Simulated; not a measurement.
# LuPd: response to strain, displacements and fields, part 4 of 4

The task, for LuPd: find the equilibrium cell, relax to small forces and stress, get the zone-centre modes and compute the elastic constants.

DFT LDA, scalar-relativistic, plane waves, PAW. The steps go on from the part before.

### Step 6. Strained cells: the elastic tensor

input.yaml reads:

```yaml
crystal:
  lattice:
    - [3.3497818009, 0.0, 0.0]
    - [0.0, 3.3497818009, 0.0]
    - [0.0, 0.0, 3.3497818009]
  atoms:
    - { symbol: Lu, position: [0.0, 0.0, 0.0] }
    - { symbol: Pd, position: [0.5, 0.5, 0.5] }
basis:
  ecutwfc: 420
kpoints:
  mp_grid: { grid: [12, 12, 12] }
hamiltonian:
  xc: lda
scf:
  occupations: { method: fermi_dirac, width: 0.15 }
output:
  forces: true
  stress: true
  eigenvalues: true
elastic:
  mode: relaxed_ion
  amplitude: 0.005
```

Launch:

```sh
> dft run input.yaml --threads 1 --pin off --max-ram 2560MiB --backend cpu --events-out ev --progress --plain --runs-dir out
```

Output:

```text
Warning: RAYON_NUM_THREADS=1 ignored (pool sized by the plan → 1); use --threads N
band count auto-derived: 28 (N_el = 43.0; filled up to band 22; 26 by the electrons, moments and atoms)
Engine: dft, x86_64-unknown-linux-gnu
Pseudopotentials: kind: paw
Pseudopotential: Lu, paw, valence charge 25, recommended cutoff 420 eV (normal), Lu.paw
Pseudopotential: Pd, paw, valence charge 18, recommended cutoff 420 eV (normal), Pd.paw
Functional definition: SPW92
  exchange = slater_x
  correlation = pw_c
Crystal: 2 atoms, lattice volume = 37.588 Å³
Basis set: ecut = 420 eV, 739 PW (Γ)
Bands: 28, of which v1, the nominal top of the filled ones, is band 22 counted from 1 (21 counted from 0)
Symmetry: 48 space group operations
Space group: Pm-3m (ITA 221), of the structure as read, at distance tolerance 3.3e-5 Å
k-points: 84 of 1728
Non-local potential: Lu, projectors of the file, l = 0: 3, l = 1: 2, l = 2: 2, l = 3: 3
Non-local potential: Pd, projectors of the file, l = 0: 2, l = 1: 2, l = 2: 2, l = 3: 1
PAW form: soft (Blöchl's): semilocal exchange-correlation on the pseudo side does not see the compensation charge
PAW frozen core: Lu, regenerated for the run's functional, and the local potential with it (the file was generated under x = pbe(κ = 0.804, μ = 0.2195149727645171), c = pbe(β = 0.06672455060314922))
PAW frozen core: Pd, regenerated for the run's functional, and the local potential with it (the file was generated under x = pbe(κ = 0.804, μ = 0.2195149727645171), c = pbe(β = 0.06672455060314922))
PAW one-centre angular grid: Lu, 590 points (default); XC on 64 Gauss nodes
PAW one-centre angular grid: Pd, 590 points (default); XC on 64 Gauss nodes
Initial density: superposition of atomic densities (neutral atoms: chi_scale 0, normalization atom), corrected by the library's trained network
Initial wavefunctions: pseudopotential atomic-orbital guess
Functional: x = slater, c = lda
SCF iter   1: F=—  HF=-21339.491050 eV  |F-HF|=—  |Δ(HF+E_count)|=         —  Δρ=1.39e-2  dr2=9.65e-2  ethr=1.77e-3  ⟨swp⟩=6.0  Hψ=11682  notcnv=0
preconditioner: auto → Kerker (q_TF=auto, 2.790 Å⁻¹)  [metal: Δε(μ)=0.051 eV  Ē_g=13.031 eV  σ=0.150 eV  W_gap=0.09  n_scr=18 (ndim 8)  ℏωp=34.8 eV  f_vac=0.000  D(μ)=1.09/eV (n_scr^D=6)]
SCF iter   2: F=—  HF=-21339.475539 eV  |F-HF|=—  |Δ(HF+E_count)|=   1.55e-2  Δρ=6.01e-3  dr2=1.88e-2  ethr=2.24e-4  ⟨swp⟩=2.3  Hψ=4701  notcnv=0
SCF iter   3: F=—  HF=-21339.474494 eV  |F-HF|=—  |Δ(HF+E_count)|=   1.04e-3  Δρ=2.96e-3  dr2=4.26e-3  ethr=4.38e-5  ⟨swp⟩=3.0  Hψ=4910  notcnv=0  defer=5
SCF iter   4: F=—  HF=-21339.471901 eV  |F-HF|=—  |Δ(HF+E_count)|=   2.59e-3  Δρ=1.44e-3  dr2=9.83e-4  ethr=9.91e-6  ⟨swp⟩=3.3  Hψ=5063  notcnv=0  defer=4
SCF iter   5: F=—  HF=-21339.471589 eV  |F-HF|=—  |Δ(HF+E_count)|=   3.12e-4  Δρ=3.47e-4  dr2=3.48e-5  ethr=2.29e-6  ⟨swp⟩=2.0  Hψ=4523  notcnv=0  defer=1
SCF iter   6: F=—  HF=-21339.471573 eV  |F-HF|=—  |Δ(HF+E_count)|=   1.55e-5  Δρ=1.18e-4  dr2=6.38e-6  ethr=8.10e-8  ⟨swp⟩=2.7  Hψ=4834  notcnv=0  defer=2
SCF iter   7: F=—  HF=-21339.471565 eV  |F-HF|=—  |Δ(HF+E_count)|=   8.06e-6  Δρ=2.05e-5  dr2=1.82e-7  ethr=1.48e-8  ⟨swp⟩=2.1  Hψ=3915  notcnv=0  defer=1
SCF iter   8: F=—  HF=-21339.471568 eV  |F-HF|=—  |Δ(HF+E_count)|=   3.16e-6  Δρ=6.43e-6  dr2=1.06e-8  ethr=4.24e-10  ⟨swp⟩=3.3  Hψ=5424  notcnv=0  defer=1
SCF iter   9: F=—  HF=-21339.471568 eV  |F-HF|=—  |Δ(HF+E_count)|=   9.87e-9  Δρ=7.24e-7  dr2=2.55e-10  ethr=2.46e-11  ⟨swp⟩=3.4  Hψ=5295  notcnv=0  defer=1
SCF iter  10: F=—  HF=-21339.471568 eV  |F-HF|=—  |Δ(HF+E_count)|=  1.09e-11  Δρ=2.24e-7  dr2=1.30e-11  ethr=5.93e-13 (applied; sched 1.00e-12)  ⟨swp⟩=2.9  Hψ=4530  notcnv=0  defer=5
[... 3 lines left out ...]
SCF 1 converged in 13 iterations: F = -21339.471568 eV  dr2 = 6.84e-15
Crystal: 2 atoms, lattice volume = 37.212 Å³
Symmetry: 16 space group operations
k-points: 196 of 1728
Initial density: handed on by an earlier stage of this run
Initial wavefunctions: those handed on with the density
[... 2 lines left out ...]
preconditioner: auto → Kerker (q_TF=auto, 2.795 Å⁻¹)  [metal: Δε(μ)=0.008 eV  Ē_g=13.070 eV  σ=0.150 eV  W_gap=0.01  n_scr=18 (ndim 8)  ℏωp=35.0 eV  f_vac=0.000  D(μ)=1.06/eV (n_scr^D=6)]
[... 14 lines left out ...]
SCF 2 converged in 15 iterations: F = -21339.469447 eV  dr2 = 3.51e-15
Crystal: 2 atoms, lattice volume = 37.964 Å³
[... 2 lines left out ...]
preconditioner: auto → Kerker (q_TF=auto, 2.786 Å⁻¹)  [metal: Δε(μ)=0.011 eV  Ē_g=12.982 eV  σ=0.150 eV  W_gap=0.02  n_scr=18 (ndim 8)  ℏωp=34.6 eV  f_vac=0.000  D(μ)=1.06/eV (n_scr^D=6)]
[... 10 lines left out ...]
SCF 3 converged in 11 iterations: F = -21339.469491 eV  dr2 = 6.10e-15
Crystal: 2 atoms, lattice volume = 37.776 Å³
[... 1 line left out ...]
preconditioner: auto → Kerker (q_TF=auto, 2.788 Å⁻¹)  [metal: Δε(μ)=0.023 eV  Ē_g=13.005 eV  σ=0.150 eV  W_gap=0.04  n_scr=18 (ndim 8)  ℏωp=34.7 eV  f_vac=0.000  D(μ)=1.05/eV (n_scr^D=6)]
[... 6 lines left out ...]
SCF 4 converged in 7 iterations: F = -21339.471048 eV  dr2 = 7.58e-15
Crystal: 2 atoms, lattice volume = 37.400 Å³
[... 1 line left out ...]
preconditioner: auto → Kerker (q_TF=auto, 2.792 Å⁻¹)  [metal: Δε(μ)=0.026 eV  Ē_g=13.049 eV  σ=0.150 eV  W_gap=0.04  n_scr=18 (ndim 8)  ℏωp=34.9 eV  f_vac=0.000  D(μ)=1.05/eV (n_scr^D=6)]
[... 6 lines left out ...]
SCF 5 converged in 7 iterations: F = -21339.471042 eV  dr2 = 9.08e-15
Crystal: 2 atoms, lattice volume = 37.587 Å³
Symmetry: 8 space group operations
k-points: 301 of 1728
[... 2 lines left out ...]
preconditioner: auto → Kerker (q_TF=auto, 2.790 Å⁻¹)  [metal: Δε(μ)=0.025 eV  Ē_g=13.028 eV  σ=0.150 eV  W_gap=0.04  n_scr=18 (ndim 8)  ℏωp=34.8 eV  f_vac=0.000  D(μ)=1.05/eV (n_scr^D=6)]
[... 9 lines left out ...]
SCF 6 converged in 10 iterations: F = -21339.471024 eV  dr2 = 5.86e-14
[... 2 lines left out ...]
preconditioner: auto → Kerker (q_TF=auto, 2.790 Å⁻¹)  [metal: Δε(μ)=0.024 eV  Ē_g=13.028 eV  σ=0.150 eV  W_gap=0.04  n_scr=18 (ndim 8)  ℏωp=34.8 eV  f_vac=0.000  D(μ)=1.05/eV (n_scr^D=6)]
[... 8 lines left out ...]
SCF 7 converged in 9 iterations: F = -21339.471024 eV  dr2 = 2.13e-14
SCF iter   1: F=—  HF=-21339.471435 eV  |F-HF|=—  |Δ(HF+E_count)|=         —  Δρ=3.85e-5  dr2=1.14e-8  ethr=1.00e-12  ⟨swp⟩=11.8  Hψ=74024  notcnv=0  defer=15
preconditioner: auto → Kerker (q_TF=auto, 2.790 Å⁻¹)  [metal: Δε(μ)=0.032 eV  Ē_g=13.027 eV  σ=0.150 eV  W_gap=0.05  n_scr=18 (ndim 8)  ℏωp=34.8 eV  f_vac=0.000  D(μ)=1.05/eV (n_scr^D=6)]
SCF iter   2: F=—  HF=-21339.471436 eV  |F-HF|=—  |Δ(HF+E_count)|=   2.22e-7  Δρ=1.96e-5  dr2=2.97e-9  ethr=1.00e-12  ⟨swp⟩=2.1  Hψ=12957  notcnv=0  defer=15
SCF iter   3: F=—  HF=-21339.471436 eV  |F-HF|=—  |Δ(HF+E_count)|=   7.78e-8  Δρ=4.69e-7  dr2=5.36e-11  ethr=1.00e-12  ⟨swp⟩=3.0  Hψ=16970  notcnv=0  defer=15
SCF iter   4: F=—  HF=-21339.471436 eV  |F-HF|=—  |Δ(HF+E_count)|=  1.09e-10  Δρ=2.42e-8  dr2=1.12e-13  ethr=1.25e-13 (applied; sched 1.00e-12)  ⟨swp⟩=3.0  Hψ=17371  notcnv=0  defer=31
SCF iter   5: F=-21339.471436 eV  HF=-21339.471436 eV  |F-HF|=0.00e0  |Δ(HF+E_count)|=  3.64e-12  Δρ=9.10e-9  dr2=1.44e-14  ethr=1.00e-12  ⟨swp⟩=6.8  Hψ=43659  notcnv=0
SCF 8 converged in 5 iterations: F = -21339.471436 eV  dr2 = 1.44e-14
SCF iter   1: F=—  HF=-21339.471435 eV  |F-HF|=—  |Δ(HF+E_count)|=         —  Δρ=3.85e-5  dr2=1.14e-8  ethr=1.00e-12  ⟨swp⟩=12.5  Hψ=76899  notcnv=0  defer=14
SCF iter   2: F=—  HF=-21339.471436 eV  |F-HF|=—  |Δ(HF+E_count)|=   2.22e-7  Δρ=1.96e-5  dr2=2.97e-9  ethr=1.00e-12  ⟨swp⟩=2.1  Hψ=12983  notcnv=0  defer=13
SCF iter   3: F=—  HF=-21339.471436 eV  |F-HF|=—  |Δ(HF+E_count)|=   7.77e-8  Δρ=4.56e-7  dr2=5.09e-11  ethr=1.00e-12  ⟨swp⟩=3.0  Hψ=16894  notcnv=0  defer=13
SCF iter   4: F=—  HF=-21339.471436 eV  |F-HF|=—  |Δ(HF+E_count)|=  1.02e-10  Δρ=2.46e-8  dr2=1.15e-13  ethr=1.18e-13 (applied; sched 1.00e-12)  ⟨swp⟩=3.0  Hψ=17544  notcnv=0  defer=34
SCF iter   5: F=-21339.471436 eV  HF=-21339.471436 eV  |F-HF|=3.64e-12  |Δ(HF+E_count)|=    0.00e0  Δρ=9.47e-9  dr2=1.56e-14  ethr=1.00e-12  ⟨swp⟩=6.7  Hψ=43435  notcnv=0
SCF 9 converged in 5 iterations: F = -21339.471436 eV  dr2 = 1.56e-14
SCF converged after 13 iterations
Free energy (F): -21339.471568 eV
Harris-Foulkes:  -21339.471568 eV  (|F-HF|=7.28e-12)
Internal energy: -21339.392888 eV  (E = F + TS)
E sigma→0 (E₀):  -21339.432228 eV
Entropy (-TS):   -0.078680 eV (-39.340 meV/atom)
Fermi energy:    18.859455 eV
--- Per-component energies (eV) ---
  E_band       = -48.494207
  E_kinetic    = 938.089560
  E_local      = -7875.802584  (includes V_loc(G=0)·N_el)
  E_nonlocal   = 809.610906
  E_hartree    = 3270.752061
  E_xc         = -386.423788
  E_vxc        = -472.281138  (∫ρ·V_xc dr)
  E_paw        = -10760.043303  (= ΣΔE_a)
  E_vpaw       = 10.384703  (= ΣTr[D̂ρ^β])
  E_aug_tail   = 0.000220  (compensation charges beyond the density's cutoff)
  E_ewald      = -7338.575327
  E_core_change = 2.999369  (= ΣΔE_core)
  E_smearing   = -0.078680  (= −TS)
  E_closure    = -0.000000  (closes the sum)
  Σ components = -21339.471568   (vs F -21339.471568, Δ=0.00e0)
--- Forces (eV/Å), atoms counted from 1 ---
  atom   1  Lu    -0.00000000     0.00000000     0.00000000
  atom   2  Pd     0.00000000    -0.00000000    -0.00000000
  max |Σ_I F_I| component: 2.27e-29 eV/Å
--- Stress (GPa, compression-positive) ---
        0.000540       0.000000       0.000000
        0.000000       0.000540       0.000000
        0.000000       0.000000       0.000540
  P = ⅓ Tr σ = 0.0005 GPa (0.005 kbar)
--- Band table (eV; the first three rows and the last of 84) ---
  k-point 0: bands = ["-65.9711", "-37.2511", "-31.7494", "-31.7494", "-31.7494", "-7.8213", "-7.8213", "-7.8213", "11.4438", "13.9334", "13.9334", "13.9334", "13.9472", "13.9472", "13.9472", "13.9661", "13.9661", "13.9783", "15.7990", "15.7990", "15.7990", "20.5512", "20.5512", "24.9333", "24.9333", "24.9333", "26.4244", "26.4244"]
  k-point 1: bands = ["-65.9710", "-37.2502", "-31.7507", "-31.7493", "-31.7493", "-7.8492", "-7.8197", "-7.8197", "11.5817", "13.8456", "13.9297", "13.9325", "13.9325", "13.9465", "13.9465", "13.9708", "14.0551", "14.0979", "15.7915", "15.7915", "15.8242", "20.4639", "20.5688", "24.2232", "24.2232", "24.8835", "25.9873", "27.2475"]
  k-point 2: bands = ["-65.9708", "-37.2477", "-31.7543", "-31.7488", "-31.7488", "-7.9244", "-7.8153", "-7.8153", "11.9823", "13.7779", "13.9167", "13.9228", "13.9228", "13.9512", "13.9520", "13.9520", "14.2651", "14.2917", "15.7728", "15.7728", "15.8929", "20.2204", "20.5297", "23.2094", "23.2094", "24.7478", "25.1554", "28.6017"]
  k-point 83: bands = ["-65.9680", "-37.2048", "-31.7684", "-31.7684", "-31.7684", "-8.1263", "-8.1263", "-8.1263", "13.8985", "13.9283", "13.9283", "13.9283", "13.9838", "13.9838", "13.9838", "15.0150", "15.0150", "15.0150", "16.7034", "16.7034", "17.4739", "17.4739", "17.4739", "23.4263", "26.1880", "26.1880", "27.1462", "27.1462"]
--- Elastic constants: 2 strain directions × 4 members + reference (group order 48) ---
  dense FFT box of the reference and of every strained cell: 24×24×24
  strains applied: 11, 23; error gains: componentwise 1.00 (the most a stress slope's error grows in a printed constant), spectral 1.73 (1 for all six strains in a standard setting)
  C = ∂σ_k/∂η_j (tension-positive GPa; Voigt order 11 22 33 23 13 12):
       179.625     95.757     95.757     -0.000     -0.000     -0.000
        95.757    179.625     95.757     -0.000     -0.000     -0.000
        95.757     95.757    179.625     -0.000     -0.000     -0.000
         0.000      0.000     -0.000     46.777      0.000     -0.000
         0.000      0.000     -0.000      0.000     46.777      0.000
        -0.000     -0.000     -0.000      0.000      0.000     46.777
  reference stress σ⁰ (GPa):     -0.001     -0.001     -0.001     -0.000     -0.000     -0.000
  C* (energy form; C + prestress term) asymmetry max|C*_kj − C*_jk| = 4.632e-17 GPa — a small one proves nothing (zero by symmetry where the batch's group is 432, −43m or m−3m); a large one is finite-difference/SCF noise where every solve meets its electron count
  moduli (Voigt/Reuss/Hill, GPa): K = 123.71/123.71/123.71   G = 44.84/44.71/44.78   E = 119.87   ν = 0.339
  mechanically stable: yes (min eigenvalue of sym C = 46.78 GPa)
  strain η (Voigt 11):  stress-route row diagonal C_11 = 179.62 GPa, energy-path curvature d²(F+E_count+ΔE)/dδ²/Ω₀ = 179.62 GPa
    cells at ±δ against ±2δ: C11 179.53 and 179.23 GPa, apart by 0.16 % of the column's largest entry
         δ    σ_11 (GPa)             F (eV)   n_scf  n_hpsi   n_pw
    -1.000e-2      -1.8234      -21339.4694468      15  217181    740   relax 0 steps, max|allowed force component| 3.00e-28 eV/Å
    -5.000e-3      -0.9057      -21339.4710421       7  127973    748   relax 0 steps, max|allowed force component| 3.40e-28 eV/Å
     5.000e-3       0.8896      -21339.4710475       7  131873    756   relax 0 steps, max|allowed force component| 3.50e-28 eV/Å
     1.000e-2       1.7613      -21339.4694914      11  165845    756   relax 0 steps, max|allowed force component| 3.21e-28 eV/Å
  strain η (Voigt 23):  stress-route row diagonal C_44 = 46.78 GPa, energy-path curvature d²(F+E_count+ΔE)/dδ²/Ω₀ = 46.76 GPa
    cells at ±δ against ±2δ: C44 46.78 and 46.77 GPa, apart by 0.01 % of the column's largest entry
         δ    σ_23 (GPa)             F (eV)   n_scf  n_hpsi   n_pw
    -1.000e-2      -0.4677      -21339.4710237      10  230882    744   relax 0 steps, max|allowed force component| 0.00e0 eV/Å
    -5.000e-3      -0.2339      -21339.4714356       5  174065    750   relax 0 steps, max|allowed force component| 5.05e-29 eV/Å
     5.000e-3       0.2339      -21339.4714356       5  171271    750   relax 0 steps, max|allowed force component| 5.05e-29 eV/Å
     1.000e-2       0.4677      -21339.4710237       9  201623    744   relax 0 steps, max|allowed force component| 2.52e-29 eV/Å
```

Wall time 63 s (1 thread of an x86-64 CPU, shared host); peak memory 0.57 GiB.

Derived from the tensor and the density, 12.431 g/cm³, with v_l = √((B+4G/3)/ρ), v_t = √(G/ρ), v_m = [(2/v_t³+1/v_l³)/3]^(−1/3) and Θ = (ħ/k_B)·v_m·(6π²n/V)^(1/3):

| quantity | value |
| --- | --- |
| bulk modulus B | 123.7 GPa |
| shear modulus G | 44.8 GPa |
| B/G | 2.76 |
| universal anisotropy index | 0.01 |
| sound speeds v_l, v_t | 3841, 1898 m/s |
| Debye temperature Θ | 239 K |

### Step 7. Outcome

This closing draws on all 4 parts. Changes of volume or cell count from the first structure of part 1.

```
                    quantity                                                                      value
                relaxed cell  a = 3.350 Å, b = 3.350 Å, c = 3.350 Å, α = 90.00°, β = 90.00°, γ = 90.00°
        space group (0.01 Å)                                                            Pm-3m (No. 221)
                      volume                                                              18.79 Å³/atom
          optical modes at Γ                                                                   118 cm⁻¹
 C11, C12, C44 (relaxed-ion)                                                            180, 96, 47 GPa
B, G, E (Hill) (relaxed-ion)                                                           124, 45, 120 GPa
 Poisson ratio (relaxed-ion)                                                                       0.34
           Debye temperature                                                                      239 K
```

**Reading.** The cell shrank by 5.6 % in volume on relaxing. LDA usually gives cells that are too small. No zone-centre mode is imaginary. That tests stability at Γ alone. The tensor is positive definite (least eigenvalue 47 GPa), so the crystal resists every homogeneous strain. By Pugh's rule of thumb B/G = 2.76 (over 1.75) points to a ductile solid; the elastic response is close to isotropic. Spin-orbit coupling is left out for Lu. In a metal such response values depend on mesh and smearing, which were not converged here.
